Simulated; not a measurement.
# Ta2C (011): surface energy and levels

This session takes Ta2C and sets out to cut the (011) surface, relax it and get its surface energy and levels.

Method: DFT PBE, scalar-relativistic, plane waves, PAW.

1 further run of the same task is left out (set aside as unsound or not needed). Runs told in other sessions of the task aren't counted.

### Step 1. The structure to begin with

The structure is trigonal, space group P-3m1 (No. 164). The conventional cell has a = 3.122 Å, b = 3.122 Å, c = 4.962 Å, α = 90.00°, β = 90.00°, γ = 120.00°. Ta (site symmetry 3m) is surrounded by 3 C at 2.20 Å. C (site symmetry -3m) has 6 Ta at 2.20 Å in its first shell of neighbours.

Coordinates:

```
CELL_PARAMETERS angstrom
3.12161 0.00000 0.00000
-1.56081 2.70339 0.00000
0.00000 0.00000 4.96161
ATOMIC_POSITIONS crystal
Ta 0.33333 0.66667 0.25289
Ta 0.66667 0.33333 0.74711
C 0.00000 0.00000 0.00000
```

It is the result of an earlier relaxation at this level (volume 13.96 Å³/atom; gap on the mesh: none (metal)).

### Step 2. The bulk in the cell of the plane

Contents of input.yaml:

```yaml
crystal:
  lattice:
    - [3.1216111374, 0.0, 0.0]
    - [-1.5608055687, 5.6503009104, 0.0]
    - [1.5608055687, -1.2934429839, 2.3738886488]
  atoms:
    - { symbol: Ta, position: [0.6666666667, 0.252887537, 0.9195542036] }
    - { symbol: Ta, position: [0.3333333333, 0.747112463, 0.0804457964] }
    - { symbol: C, position: [0.0, 0.0, 0.0] }
basis:
  ecutwfc: 420
kpoints:
  mp_grid: { grid: [11, 6, 14] }
hamiltonian:
  xc: pbe
scf:
  occupations: { method: gaussian, width: 0.1 }
output:
  forces: true
  stress: true
  eigenvalues: true
```

Command:

```
dft run input.yaml --threads 4 --pin off --max-ram 9216MiB --backend cpu --events-out ev --progress --plain --runs-dir out
```

Output (excerpt; [...] marks lines left out):

```text
Warning: crystal.symmetry: narrowed to the stabiliser of the k-point mesh — unitary ops 12 → 2; excluded 10 operations that carry a point of the 11×6×14 mesh (shift [0, 0, 0]) off the mesh (the run samples exactly the mesh kpoints.mp_grid names, as under crystal.symmetry.detect: false, [...]
Warning: RAYON_NUM_THREADS=4 ignored (pool sized by the plan → 4); use --threads N
[...]
Pseudopotentials: kind: paw
Pseudopotential: Ta, paw, valence charge 13, recommended cutoff 420 eV (normal), Ta.paw
Pseudopotential: C, paw, valence charge 4, recommended cutoff 420 eV (normal), C.paw
Functional definition: PBE
[...]
Crystal: 3 atoms, lattice volume = 41.871 Å³
Basis set: ecut = 420 eV, 809 PW (Γ), exchange–correlation on 48×80×48 points (8 copies of the dense FFT grid, shifted against one another)
[...]
SCF converged after 6 iterations
Free energy (F): -20117.298283 eV
[...]
E sigma→0 (E₀):  -20117.296961 eV
Entropy (-TS):   -0.002644 eV (-0.881 meV/atom)
Fermi energy:    18.271033 eV
[...]
--- Forces (eV/Å), atoms counted from 1 ---
  atom   1  Ta    -0.00367193    -0.02884368    -0.02659523
  atom   2  Ta     0.00367193     0.02884368     0.02659523
  atom   3  C      0.00000000     0.00000000     0.00000000
[...]
--- Stress (GPa, compression-positive) ---
       -0.091008       0.040034       0.046980
        0.040034      -0.021545      -0.044970
        0.046980      -0.044970       0.146952
  P = ⅓ Tr σ = 0.0115 GPa (0.115 kbar)
--- Band table (eV; the first three rows and the last of 464) ---
  k-point 0: bands = ["-49.6212", "-49.5574", "-16.5739", "-15.9318", "-15.9299", "-15.8247", "-15.8228", "-15.7396", "5.3110", "11.4955", "14.7046", "14.7049", "15.1535", "18.2636", "18.7610", "18.7613", "19.3602", "19.3612", "20.5663"]
[...]
```

It took 5.6 s on 4 threads of Intel Xeon at 2.70GHz, shared host; peak memory 0.6 GiB.

The bulk reference has the slab's in-plane cell, mesh and smearing. Its energy with the smearing taken to zero: -6705.7657 eV/atom.

### Step 3. The (011) slab

Miller indices refer to the conventional cell of the relaxed bulk, P-3m1 (No. 164): a = 3.122 Å, b = 3.122 Å, c = 4.962 Å, α = 90.00°, β = 90.00°, γ = 120.00°.

The slab is a (011) slab, 9.9 Å thick as cut, with 15 Å of vacuum; its outer planes are Ta2C (top) and Ta2C (bottom).

The slab as cut. Layers, bottom to top:

| plane | atoms per cell | height over the lowest (Å) |
| --- | --- | --- |
| 1 | Ta2C | 0.00 |
| 2 | Ta2C | 2.37 |
| 3 | Ta2C | 4.75 |
| 4 | Ta2C | 7.12 |
| 5 | Ta2C | 9.50 |

[end of part 1 of 3]
